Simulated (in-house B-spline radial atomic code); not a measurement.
# Md⁹⁹⁺: starting-point dependence of G0W0 and RPA

Aim: see how far the highest quasi-particle level and the RPA correlation energy of Md⁹⁹⁺ depend on the orbitals that they are built on.

Program: an in-house B-spline radial atomic code, version 1. Level of theory: RPA, second order, AC-SOSEX and G0W0 (contour deformation) on a scalar-relativistic mean field, all electrons; no spin-orbit coupling, Breit or QED terms, no two-electron picture change. These are calculated values, not measurements, unless marked.

### Step 1. Starting point

| Property | Result |
| --- | --- |
| element | mendelevium (Z = 101) |
| charge | +99 |
| electrons | 2 |
| configuration | 1s2 |
| next ion, run as well | 1s1 |
| Hamiltonian | scalar-relativistic (spin-free one-electron X2C), finite nucleus |
| starts | Hartree-Fock, PBE, BLYP, BHandHLYP, PBE0 |

Outer shells as boxes (Hund's rule):

Md99+
```
1s [↑↓]
```

### Step 2. Run with the Hartree-Fock start

Settings, as recorded:

```ini
Z = 101
electrons = 2.0
configuration = 1s2
hamiltonian = x2c
method = hf
lmax = 9
rms_radius = 5.892056891708521
spin_polarised = False
box_radius = 1.26
intervals = 58
```

Run with:

```console
$ python run_gw.py task.json out
```

task.json lists these runs, among others, and the program works through them in turn.

Results of the run (chosen fields of its result record, rounded):

```text
{
  "status": "converged",
  "energies [hartree]": {
    "mean_field": -12044.82811,
    "exx_total": -12044.82811,
    "exchange": -92.04729338,
    "rpa": -0.24636583,
    "rpa_summed": -0.24606331,
    "direct_second_order": -0.24748964,
    "second_order_exchange": 0.12374468,
    "sosex": 0.12318421
  },
  "rpa_by_multipole [hartree]": [-0.128853, -0.0929142, -0.0150801, -0.0048309, -0.00209021, -0.00105327, -0.000587387, -0.000342221, -0.000199756, -0.000111982],
  "polarisability [bohr^3: independent particles, RPA]": [4.23611e-08, 4.21783e-08],
  "gap [hartree]": 4446.947,
  "levels [hartree]": [
    {"name": "1s", "occ": 1, "e": -5976.39, "sx": -92.04729, "vxc": -92.04729, "sc": 0.08612963, "z": 0.9999323, "qp": -5976.305, "tail": -0.0003206146},
    {"name": "2s", "occ": 0, "e": -1529.443, "sx": -5.425544, "vxc": -5.425544, "sc": -0.02981941, "z": 0.9999936, "qp": -1529.473, "tail": -3.576011e-05}
  ],
  "ion_energies [hartree]": {
    "mean_field": -6068.608097,
    "exx_total": -6068.608097,
    "exchange": -46.36503889,
    "rpa": -0.062044394,
    "rpa_summed": -0.06196881,
    "direct_second_order": -0.062185663,
    "second_order_exchange": 0.062185586,
    "sosex": 0.062045044
  }
}
```

Wall time 1.3 s (1 thread, shared host).

In the record, exx_total is the Hartree-Fock functional on the start's orbitals, rpa_summed the RPA energy up to lmax and rpa the same with the tail beyond it, gap the smallest same-spin excitation energy of the start. For a level, e is the start's value, sx and sc the exchange and correlation self-energies, vxc the start's own term, z the quasi-particle weight, and qp = e + sx − vxc + sc + tail. Deeper levels of weight under 0.85 meet poles of the self-energy and are not shown.

G0W0 moves 1s up by 2.34 eV, to -162623.53 eV.

The largest part of the RPA energy comes from multipole 0 (52 % of the sum).

### Step 3. Run with the PBE start

Changes to the settings of step 2:

```diff
@@ -4,3 +4,3 @@
 hamiltonian = x2c
-method = hf
+method = pbe,pbe
 lmax = 9
```

From the record:

```text
{
  "status": "converged",
  "energies [hartree]": {
    "mean_field": -12048.79982,
    "exx_total": -12044.80779,
    "exchange": -92.06704122,
    "rpa": -0.24840875,
    "rpa_summed": -0.24810648,
    "direct_second_order": -0.24955514,
    "second_order_exchange": 0.12477744,
    "sosex": 0.12420565
  },
  "rpa_by_multipole [hartree]": [-0.130354, -0.093414, -0.0151151, -0.00483689, -0.00209162, -0.00105351, -0.000587335, -0.000342089, -0.000199626, -0.000111888],
  "polarisability [bohr^3: independent particles, RPA]": [4.28026e-08, 4.26165e-08],
  "gap [hartree]": 4408.558,
  "levels [hartree]": [
    {"name": "1s", "occ": 1, "e": -5944.877, "sx": -92.06704, "vxc": -60.574, "sc": 0.09033819, "z": 0.9999302, "qp": -5976.28, "tail": -0.0003204483},
    {"name": "2s", "occ": 0, "e": -1536.32, "sx": -5.507182, "vxc": -12.4163, "sc": -0.03052682, "z": 0.9999934, "qp": -1529.441, "tail": -3.618363e-05}
  ],
  "ion_energies [hartree]": {
    "mean_field": -6070.590442,
    "exx_total": -6068.597857,
    "exchange": -46.37514726,
    "rpa": -0.062559519,
    "rpa_summed": -0.062483998,
    "direct_second_order": -0.062703626,
    "second_order_exchange": 0.062703555,
    "sosex": 0.062560162
  }
}
```

Wall time 1.3 s (1 thread, shared host).

Highest level 1s: -161768.35 eV in the start, -162622.87 eV after G0W0, weight 1.00.

### Step 4. Run with the BLYP start

Changes to the settings of step 3:

```diff
@@ -4,3 +4,3 @@
 hamiltonian = x2c
-method = pbe,pbe
+method = b88,lyp
 lmax = 9
```

From the record:

```text
{
  "status": "converged",
  "energies [hartree]": {
    "mean_field": -12049.84428,
    "exx_total": -12044.80782,
    "exchange": -92.07414864,
    "rpa": -0.24841158,
    "rpa_summed": -0.24810929,
    "direct_second_order": -0.24955783,
    "second_order_exchange": 0.12477879,
    "sosex": 0.12420708
  },
  "rpa_by_multipole [hartree]": [-0.130347, -0.0934219, -0.0151164, -0.00483732, -0.00209181, -0.00105361, -0.000587386, -0.000342117, -0.00019964, -0.000111894],
  "polarisability [bohr^3: independent particles, RPA]": [4.27865e-08, 4.26005e-08],
  "gap [hartree]": 4399.456,
  "levels [hartree]": [
    {"name": "1s", "occ": 1, "e": -5945.286, "sx": -92.07415, "vxc": -60.99376, "sc": 0.0902539, "z": 0.9999302, "qp": -5976.277, "tail": -0.0003205061},
    {"name": "2s", "occ": 0, "e": -1545.83, "sx": -5.352166, "vxc": -22.24191, "sc": -0.0296487, "z": 0.9999936, "qp": -1528.97, "tail": -3.514212e-05}
  ],
  "ion_energies [hartree]": {
    "mean_field": -6071.103172,
    "exx_total": -6068.597905,
    "exchange": -46.37872369,
    "rpa": -0.062560108,
    "rpa_summed": -0.062484582,
    "direct_second_order": -0.062704197,
    "second_order_exchange": 0.062704125,
    "sosex": 0.062560752
  }
}
```

Wall time 1.2 s (1 thread, shared host).

Highest level 1s: -161779.49 eV in the start, -162622.78 eV after G0W0, weight 1.00.

### Step 5. Run with the BHandHLYP start

Changes to the settings of step 4:

```diff
@@ -4,3 +4,3 @@
 hamiltonian = x2c
-method = b88,lyp
+method = bhandhlyp
 lmax = 9
```

From the record:

```text
{
  "status": "converged",
  "energies [hartree]": {
    "mean_field": -12047.35769,
    "exx_total": -12044.82304,
    "exchange": -92.06070291,
    "rpa": -0.24738432,
    "rpa_summed": -0.24708192,
    "direct_second_order": -0.24851927,
    "second_order_exchange": 0.12425951,
    "sosex": 0.12369346
  },
  "rpa_by_multipole [hartree]": [-0.129597, -0.0931673, -0.0150982, -0.00483411, -0.00209101, -0.00105344, -0.000587387, -0.000342169, -0.000199698, -0.000111938],
  "polarisability [bohr^3: independent particles, RPA]": [4.25739e-08, 4.23895e-08],
  "gap [hartree]": 4418.268,
  "levels [hartree]": [
    {"name": "1s", "occ": 1, "e": -5960.865, "sx": -92.0607, "vxc": -76.54421, "sc": 0.08817002, "z": 0.9999313, "qp": -5976.293, "tail": -0.0003205804},
    {"name": "2s", "occ": 0, "e": -1542.596, "sx": -5.313793, "vxc": -19.02897, "sc": -0.02931277, "z": 0.9999937, "qp": -1528.91, "tail": -3.494804e-05}
  ],
  "ion_energies [hartree]": {
    "mean_field": -6069.85309,
    "exx_total": -6068.605556,
    "exchange": -46.37186668,
    "rpa": -0.06230114,
    "rpa_summed": -0.062225584,
    "direct_second_order": -0.062443808,
    "second_order_exchange": 0.062443734,
    "sosex": 0.062301787
  }
}
```

Wall time 1.3 s (1 thread, shared host).

Highest level 1s: -162203.39 eV in the start, -162623.23 eV after G0W0, weight 1.00.

### Step 6. Run with the PBE0 start

Changes to the settings of step 5:

```diff
@@ -4,3 +4,3 @@
 hamiltonian = x2c
-method = bhandhlyp
+method = pbe0
 lmax = 9
```

From the record:

```text
{
  "status": "converged",
  "energies [hartree]": {
    "mean_field": -12047.81155,
    "exx_total": -12044.81671,
    "exchange": -92.0620845,
    "rpa": -0.24789451,
    "rpa_summed": -0.24759217,
    "direct_second_order": -0.24903518,
    "second_order_exchange": 0.12451746,
    "sosex": 0.12394853
  },
  "rpa_by_multipole [hartree]": [-0.129976, -0.0932885, -0.0151063, -0.00483539, -0.00209127, -0.00105345, -0.000587348, -0.000342122, -0.000199658, -0.000111911],
  "polarisability [bohr^3: independent particles, RPA]": [4.26914e-08, 4.25061e-08],
  "gap [hartree]": 4418.167,
  "levels [hartree]": [
    {"name": "1s", "occ": 1, "e": -5952.762, "sx": -92.06208, "vxc": -68.44644, "sc": 0.0892699, "z": 0.9999307, "qp": -5976.288, "tail": -0.0003204901},
    {"name": "2s", "occ": 0, "e": -1534.594, "sx": -5.486668, "vxc": -10.6564, "sc": -0.03034804, "z": 0.9999934, "qp": -1529.455, "tail": -3.607746e-05}
  ],
  "ion_energies [hartree]": {
    "mean_field": -6070.093794,
    "exx_total": -6068.602346,
    "exchange": -46.37260948,
    "rpa": -0.062429883,
    "rpa_summed": -0.062354346,
    "direct_second_order": -0.062573273,
    "second_order_exchange": 0.0625732,
    "sosex": 0.062430528
  }
}
```

Run time: 1.3 s. Hardware: 1 thread, shared host.

The 1s level moves from -161982.90 to -162623.09 eV (weight 1.00).

### Step 7. The members side by side

```tsv
start	level	mean field (eV)	G0W0 (eV)	weight	RPA (hartree)	RPA+SOSEX (hartree)	α, direct RPA (bohr³)	time	miss (eV)
Hartree-Fock	1s	-162625.87	-162623.53	1.000	-0.24637	-0.12318	4.218e-08	1.3 s	+558
PBE	1s	-161768.35	-162622.87	1.000	-0.24841	-0.12420	4.262e-08	1.3 s	+557
BLYP	1s	-161779.49	-162622.78	1.000	-0.24841	-0.12420	4.260e-08	1.2 s	+557
BHandHLYP	1s	-162203.39	-162623.23	1.000	-0.24738	-0.12369	4.239e-08	1.3 s	+557
PBE0	1s	-161982.90	-162623.09	1.000	-0.24789	-0.12395	4.251e-08	1.3 s	+557
```

The miss is the G0W0 removal energy (the level with its sign changed) less the tabulated theoretical ionisation energy, 162066 eV. Times are single runs on a shared host.

Removal energy from total energies of the two species (eV):

```tsv
start	mean field	HF functional	RPA	RPA+SOSEX	second order
Hartree-Fock	162621.2	162621.2	162626.2	162624.6	162624.6
PBE	162675.4	162621.0	162626.0	162624.3	162624.4
BLYP	162689.8	162621.0	162626.0	162624.3	162624.4
BHandHLYP	162656.2	162621.2	162626.2	162624.5	162624.5
PBE0	162662.0	162621.1	162626.1	162624.4	162624.5
```

### Step 8. Summary of results

| quantity | value |
| --- | --- |
| highest level, mean field (range over the runs) | -162625.87 to -161768.35 eV |
| highest level, G0W0 (range over the runs) | -162623.53 to -162622.78 eV |
| RPA correlation energy | -0.2484 to -0.2464 hartree |
| RPA+SOSEX | -0.1242 to -0.1232 hartree |
| tabulated theoretical ionisation energy (1s shell) | 162066 eV (NIST Atomic Spectra Database, ionization energies) |
| G0W0 removal energy less that value | +557 to +558 eV |

What this shows: G0W0 turns a spread of 858 eV among the starts into one of 0.75 eV, 0.088 % of it. On the semilocal starts the correction is downwards, 843 to 855 eV, since their self-interaction lifts occupied levels. The RPA energy is largest in size on BLYP and smallest on Hartree-Fock, 0.82 % apart; over the runs it loosely follows the gap of the start, as smaller excitation energies give more correlation. All runs miss the tabulated theoretical ionisation energy, 162066 eV, by about +557 eV (+0.34 %), far more than they differ among themselves. At this charge the missing Breit, QED and picture-change terms are part of the miss. Read as a removal energy, the bare PBE level is off by -298 eV (-0.18 %) and the nearest bare level, PBE0's, by -83.1 eV, nearer than G0W0, but by cancellation: self-interaction lowers its value while this Hamiltonian leaves the G0W0 value too high. As differences of total energies the mean miss over the starts is 595 eV for mean field, 560 eV for RPA, 558 eV for RPA+SOSEX.
